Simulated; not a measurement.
# Mg (Magnesium) (001): surface energy and levels

Aim: for Mg (Magnesium), compute energy, relaxation and work function or band edges of the (001) face.

Method: DFT PBEsol, scalar-relativistic, plane waves, PAW.

2 further runs of the same task are left out: 2 set aside as unsound or not needed.

**1. Starting point**

Symmetry: P6_3/mmc, No. 194, hexagonal system. Conventional cell: a = 3.188 Å, b = 3.188 Å, c = 5.108 Å, α = 90.00°, β = 90.00°, γ = 120.00°. Around Mg (site symmetry -6m2) lie 12 Mg at 3.15 to 3.19 Å.

Structure file:

```cif
data_structure
_symmetry_space_group_name_H-M 'P6_3/mmc'
_symmetry_Int_Tables_number 194
_cell_length_a 3.1882
_cell_length_b 3.1882
_cell_length_c 5.1085
_cell_angle_alpha 90.000
_cell_angle_beta 90.000
_cell_angle_gamma 120.000
_cell_volume 44.97
loop_
_atom_site_label
_atom_site_type_symbol
_atom_site_symmetry_multiplicity
_atom_site_Wyckoff_symbol
_atom_site_fract_x
_atom_site_fract_y
_atom_site_fract_z
_atom_site_occupancy
Mg1 Mg 2 c 0.33333 0.66667 0.25000 1
```

It is the result of an earlier relaxation at this level (volume 22.48 Å³/atom; gap on the mesh: none (metal)).

The bulk reference comes from a run made before at the same settings: -1912.0519 eV/atom.

**2. Cutting the (001) slab**

Planes are indexed in the bulk's conventional cell (P6_3/mmc (No. 194)), a = 3.188 Å, b = 3.188 Å, c = 5.108 Å, α = 90.00°, β = 90.00°, γ = 120.00°.

Cut from the relaxed bulk: a (001) slab, 10.2 Å thick as cut, with 15 Å of vacuum; its outer planes are Mg (top) and Mg (bottom).

The slab as cut. Its planes from the bottom up:

```tsv
plane	atoms per cell	height over the lowest (Å)
1	Mg	0.00
2	Mg	2.55
3	Mg	5.11
4	Mg	7.66
5	Mg	10.22
```

**3. The slab as cut, atoms at the bulk's places**

The cell repeats along c, and a dipole correction in the vacuum removes the field between the copies.

input.yaml

```yaml
crystal:
  lattice:
    - [3.1882005306, 0.0, 0.0]
    - [-1.5941002653, 2.7610626518, 0.0]
    - [0.0, 0.0, 25.2169429252]
  atoms:
    - { symbol: Mg, position: [0.3333333333, 0.6666666667, 0.2974190814] }
    - { symbol: Mg, position: [0.6666666667, 0.3333333333, 0.3987095407] }
    - { symbol: Mg, position: [0.3333333333, 0.6666666667, 0.5] }
    - { symbol: Mg, position: [0.6666666667, 0.3333333333, 0.6012904593] }
    - { symbol: Mg, position: [0.3333333333, 0.6666666667, 0.7025809186] }
basis:
  ecutwfc: 420
kpoints:
  mp_grid: { grid: [12, 12, 1] }
hamiltonian:
  xc: pbesol
scf:
  occupations: { method: gaussian, width: 0.1 }
output:
  forces: true
  stress: true
  eigenvalues: true
  write_density: true
  write_potential: true
  elf: true
  volumetric_format: npy
efield:
  axis: 3
  dipole_correction: true
```

On the command line:

```sh
dft run input.yaml --threads 1 --pin off --max-ram 2560MiB --backend cpu --events-out ev --progress --plain --runs-dir out
```

The program printed:

```text
Warning: RAYON_NUM_THREADS=1 ignored (pool sized by the plan → 1); use --threads N
Engine: dft, x86_64-unknown-linux-gnu
Pseudopotentials: kind: paw
Pseudopotential: Mg, paw, valence charge 10, recommended cutoff 420 eV (normal), Mg.paw
Functional definition: PBEsol
  exchange = pbesol_x
  correlation = pbesol_c
Crystal: 5 atoms, lattice volume = 221.980 Å³
Basis set: ecut = 420 eV, 4381 PW (Γ), exchange–correlation on 48×48×360 points (8 copies of the dense FFT grid, shifted against one another)
Bands: 30, of which v1, the nominal top of the filled ones, is band 25 counted from 1 (24 counted from 0)
Symmetry: 6 space group operations
k-points: 19 of 144 (time reversal used)
Non-local potential: Mg, projectors of the file, l = 0: 3, l = 1: 2, l = 2: 1
PAW form: soft (Blöchl's): semilocal exchange-correlation on the pseudo side does not see the compensation charge
PAW frozen core: Mg, regenerated for the run's functional, and the local potential with it (the file was generated under x = pbe(κ = 0.804, μ = 0.2195149727645171), c = pbe(β = 0.06672455060314922))
PAW one-centre angular grid: Mg, 110 points (default); XC on 64 Gauss nodes
Initial density: superposition of atomic densities (neutral atoms: chi_scale 0, normalization atom), corrected by the library's trained network
Initial wavefunctions: pseudopotential atomic-orbital guess
Functional: x = pbesol(κ = 0.804, μ = 0.12345679012345678), c = pbesol(β = 0.046)
SCF iter   1: F=—  HF=-9559.558057 eV  |F-HF|=—  |Δ(HF+E_count)|=         —  Δρ=1.47e-3  dr2=5.10e-3  ethr=1.77e-3  p=-0.000 e·Å  D=-5.04e-16 V/Å  ΔV_dip=0.00 eV  dr2_dipole=1.16e-6  V_vac-E_F(+/−)=3.85/3.85 eV  ⟨swp⟩=10.3  Hψ=3041  notcnv=0
efield: sawtooth ramp at fractional position 0.9500 (placed from the atoms, in the widest stretch of the axis that holds none; the zero of the levels goes with the place), width 0.1000; the density the first Hamiltonian is built on has a dipole p = -0.000 e·Å; the dipole correction subtracts the counter field D = -5.04e-16 V/Å, which shifts the + side's vacuum level by +0.00 eV against the − side's; the planar-averaged density in the ramp window peaks in size at 4.3e-5 e/Å³
preconditioner: auto → LDOS  [metal: Δε(μ)=0.029 eV  Ē_g=4.736 eV  σ=0.100 eV  W_gap=0.16  n_scr=16 (ndim 8)  ℏωp=7.9 eV  f_vac=0.439  D(μ)=3.43/eV (n_scr^D=12)  β→1.0]
SCF iter   2: F=—  HF=-9559.559094 eV  |F-HF|=—  |Δ(HF+E_count)|=   1.04e-3  Δρ=8.19e-4  dr2=1.28e-3  ethr=1.02e-5  p=0.000 e·Å  D=1.67e-5 V/Å  ΔV_dip=-0.00 eV  dr2_dipole=1.40e-6  V_vac-E_F(+/−)=3.86/3.86 eV  ⟨swp⟩=2.2  Hψ=1236  notcnv=0
SCF iter   3: F=—  HF=-9559.558298 eV  |F-HF|=—  |Δ(HF+E_count)|=   7.96e-4  Δρ=1.47e-4  dr2=1.15e-4  ethr=2.57e-6  p=0.000 e·Å  D=1.15e-5 V/Å  ΔV_dip=-0.00 eV  dr2_dipole=2.03e-7  V_vac-E_F(+/−)=3.84/3.84 eV  ⟨swp⟩=2.0  Hψ=1042  notcnv=0
SCF iter   4: F=—  HF=-9559.558295 eV  |F-HF|=—  |Δ(HF+E_count)|=   3.65e-6  Δρ=4.11e-5  dr2=6.89e-6  ethr=2.30e-7  p=0.000 e·Å  D=2.89e-6 V/Å  ΔV_dip=-0.00 eV  dr2_dipole=1.18e-8  V_vac-E_F(+/−)=3.82/3.82 eV  ⟨swp⟩=2.0  Hψ=636  notcnv=0
SCF iter   5: F=—  HF=-9559.558288 eV  |F-HF|=—  |Δ(HF+E_count)|=   6.76e-6  Δρ=9.29e-6  dr2=3.30e-7  ethr=1.38e-8  p=0.000 e·Å  D=1.42e-6 V/Å  ΔV_dip=-0.00 eV  dr2_dipole=2.82e-9  V_vac-E_F(+/−)=3.82/3.82 eV  ⟨swp⟩=3.0  Hψ=1106  notcnv=0
SCF iter   6: F=-9559.558289 eV  HF=-9559.558289 eV  |F-HF|=6.32e-9  |Δ(HF+E_count)|=   5.12e-7  Δρ=2.29e-6  dr2=3.51e-8  ethr=2.00e-10  p=0.000 e·Å  D=6.30e-7 V/Å  ΔV_dip=-0.00 eV  dr2_dipole=2.85e-10  V_vac-E_F(+/−)=3.82/3.82 eV  ⟨swp⟩=14.2  Hψ=3891  notcnv=0
SCF 1 converged in 6 iterations: F = -9559.558289 eV  dr2 = 3.51e-8
WARN: The output density's exchange-correlation potential varies sharply where the density is thin. Do not read a vacuum level from v_tot or v_xc, or from such a field of the output density. On a cell that repeats whose density bears no net charge and no dipole along the vacuum's axis use v_es (v_loc + v_h of the components); under efield.dipole_correction with no amplitude use v_es + v_field, which holds any external_charges[].barrier, or the levels of the report's work_function block, which leave it out; under a non-zero efield.amplitude the vacuum is tilted and has no level; on a cell that repeats and bears such a dipole with no correction it is tilted too, and efield.dipole_correction with no amplitude gives each side of its ramp a level where efield: is served; in a cell that repeats whose density bears a net charge (total_charge, or a fill off its count) it is curved and has none; of a slab under crystal.periodic whose density bears no net charge use v_es, which has a level on each side, short of where the two are joined; of another it falls or rises all the way out and has none; of a slab beside external_charges read slab_vacuum_level instead, which it has where they leave it neutral. The grid or the basis barely resolves most such structure, and the values can differ between equally converged runs; as a rule a tighter scf.convergence.dr2_threshold does not remove it. Where the density itself ripples (under the LDA too) a higher basis.ecutwfc lessens it. The files hold the spikes' plane waves up to the density's cutoff. Files: v_tot_of_output_density and the like, and their columns of v_z.tsv (output.write_potential); v_xc_of_output_density and the like, and their columns of v_comp_z.tsv (output.write_potential_components). Measured: with its Gaussian average of σ = 0.25 Å subtracted twice, the exchange-correlation potential is over 0.1 eV at 744 of the grid points where the equally averaged density (valence and model cores) is under 1e-3 e/Å³, and 1.15 eV at the most among them, at an averaged density of 4.2e-8 e/Å³. The input density's (outcome.potential() and, of a run that writes arrays, v_tot and v_xc) is over 0.1 eV, so measured, at 15 points of its own thin density, 0.121 eV at the most. See output.write_potential in the manual, Limitations
SCF converged after 6 iterations
Free energy (F): -9559.558289 eV
Harris-Foulkes:  -9559.558289 eV  (|F-HF|=6.32e-9)
Internal energy: -9559.540935 eV  (E = F + TS)
E sigma→0 (E₀):  -9559.549612 eV
Entropy (-TS):   -0.017354 eV (-3.471 meV/atom)
Fermi energy:    1.099841 eV
Dipole field:    D = -0.000021 V/Å  (p = -0.000026 e·Å, saw-weighted, corrected)
Work function:   Φ+ = 3.8230 eV   Φ− = 3.8225 eV
Levels:          The Fermi level and band energies are counted from a zero that moves with the ramp; work functions are not
--- Per-component energies (eV) ---
  E_band       = -2006.448771
  E_kinetic    = 373.322931
  E_local      = -35218.494910  (includes V_loc(G=0)·N_el)
  E_nonlocal   = 482.061460
  E_hartree    = 16336.324890
  E_xc         = -139.454608
  E_vxc        = -180.779858  (∫ρ·V_xc dr)
  E_paw        = -1406.732003  (= ΣΔE_a)
  E_vpaw       = -135.183490  (= ΣTr[D̂ρ^β])
  E_aug_tail   = -0.000011  (compensation charges beyond the density's cutoff)
  E_efield     = 0.000000  (sawtooth field / dipole correction)
  E_vefield    = 0.000000  (∫n·V_field dr)
  E_ewald      = 10013.137006
  E_core_change = 0.294311  (= ΣΔE_core)
  E_smearing   = -0.017354  (= −TS)
  E_closure    = 0.000000  (closes the sum)
  Σ components = -9559.558289   (vs F -9559.558289, Δ=0.00e0)
--- Forces (eV/Å), atoms counted from 1 ---
  atom   1  Mg     0.00000000    -0.00000000    -0.09603908
  atom   2  Mg    -0.00000000     0.00000000     0.06258036
  atom   3  Mg     0.00000000    -0.00000000     0.00000653
  atom   4  Mg     0.00000000     0.00000000    -0.06258161
  atom   5  Mg     0.00000000    -0.00000000     0.09603376
  max |Σ_I F_I| component: 4.78e-8 eV/Å
--- Stress (GPa, compression-positive) ---
       -0.832937      -0.000000      -0.000000
       -0.000000      -0.832937      -0.000000
       -0.000000      -0.000000       0.477525
  P = ⅓ Tr σ = -0.3961 GPa (-3.961 kbar)
--- Band table (eV; the first three rows and the last of 19) ---
  k-point 0: bands = ["-74.7413", "-74.7413", "-74.4855", "-74.4854", "-74.4414", "-41.7066", "-41.7066", "-41.6581", "-41.6581", "-41.6581", "-41.6581", "-41.4353", "-41.4317", "-41.4123", "-41.4123", "-41.4122", "-41.4122", "-41.3831", "-41.3686", "-41.3686", "-5.6930", "-5.1526", "-4.2279", "-2.9703", "-1.3950", "0.0226", "2.0007", "3.5961", "4.4838", "5.4931"]
  k-point 1: bands = ["-74.7412", "-74.7412", "-74.4854", "-74.4853", "-74.4413", "-41.7063", "-41.7063", "-41.6597", "-41.6597", "-41.6585", "-41.6585", "-41.4349", "-41.4316", "-41.4140", "-41.4139", "-41.4127", "-41.4126", "-41.3830", "-41.3702", "-41.3690", "-5.5555", "-5.0158", "-4.0922", "-2.8359", "-1.2612", "0.1498", "2.1290", "3.7247", "4.6173", "5.6225"]
  k-point 2: bands = ["-74.7408", "-74.7408", "-74.4850", "-74.4850", "-74.4409", "-41.7058", "-41.7058", "-41.6642", "-41.6642", "-41.6596", "-41.6596", "-41.4338", "-41.4312", "-41.4187", "-41.4185", "-41.4139", "-41.4137", "-41.3827", "-41.3746", "-41.3701", "-5.1442", "-4.6068", "-3.6865", "-2.4341", "-0.8621", "0.5315", "2.5087", "4.1027", "5.0145", "5.9990"]
  k-point 18: bands = ["-74.7391", "-74.7391", "-74.4832", "-74.4832", "-74.4392", "-41.7030", "-41.7030", "-41.6754", "-41.6754", "-41.6752", "-41.6752", "-41.4309", "-41.4300", "-41.4297", "-41.4297", "-41.4296", "-41.4284", "-41.3858", "-41.3849", "-41.3819", "0.6209", "0.6311", "0.6826", "1.0041", "1.1056", "1.2569", "1.5938", "1.9477", "2.9029", "3.1031"]
```

Wall time 8.2 s (1 thread of Intel Xeon Platinum 8375C at 2.90GHz (Ice Lake), shared host); peak memory 0.48 GiB.

From the log: work function 3.82 eV.

Plane-averaged electrostatic potential energy of an electron across the slab, counted from the Fermi level:

(z (Å), V (eV)): (1.68, 3.82), (2.24, 3.82), (2.52, 3.82), (3.08, 3.82), (3.36, 3.82), (3.92, 3.81), (4.48, 3.78), (4.76, 3.74), (5.32, 3.52), (5.60, 3.26), (6.16, 2.00), (6.72, -1.46), (7.00, -5.43), (7.57, -11.85), (7.85, -8.13), (8.41, -0.35), (8.69, 0.74), (9.25, -1.03), (9.81, -9.81), (10.09, -11.90), (10.65, -3.57), (10.93, -0.53), (11.49, 0.67), (12.05, -4.06), (12.33, -9.25), (12.89, -9.25), (13.17, -4.06), (13.73, 0.67), (14.29, -0.53), (14.57, -3.57), (15.13, -11.90), (15.41, -9.81), (15.97, -1.03), (16.53, 0.74), (16.81, -0.35), (17.37, -8.13), (17.65, -11.84), (18.21, -5.43), (18.49, -1.46), (19.05, 2.00), (19.61, 3.26), (19.89, 3.52), (20.45, 3.74), (20.73, 3.78), (21.29, 3.81), (21.85, 3.82), (22.13, 3.82), (22.70, 3.82), (22.98, 3.82), (23.54, 3.82)

Density in a lattice plane of the grid's cell (edges 3.19 and 25.22 Å, at 0.667 of the third edge), which holds Mg.

Ten even steps from ' ' (0.00 e/Å³) to '@' (26.42 e/Å³):
```
            
            
            
            
            
  ..@@..    
            
            
            
  ..@@..    
            
            
            
  ..@@..    
            
            
            
            
            
            
```
Columns run along the first of these edges and rows up along the second, over one cell in 6 and 20 even steps from the bottom left corner. Atoms in the plane (fractional): Mg at (0.33, 0.30), Mg at (0.33, 0.50), Mg at (0.33, 0.70).

ELF in the same plane.

Ten even steps from '0' (0.00) to '9' (0.70):
```
000000
000000
000000
111111
831389
153529
766776
189810
765677
153517
765677
189810
766776
153529
831389
111111
000000
000000
000000
000000
```
Columns run along the first of these edges and rows up along the second, over one cell in 6 and 20 even steps from the bottom left corner. Atoms in the plane (fractional): Mg at (0.33, 0.30), Mg at (0.33, 0.50), Mg at (0.33, 0.70).

Both are smooth fields of the valence electrons: close to the nuclei they are not physical.

Maxima of ELF outside the ion cores: 0.78 between the atoms, 1.8 Å from Mg.

[end of part 1 of 4]
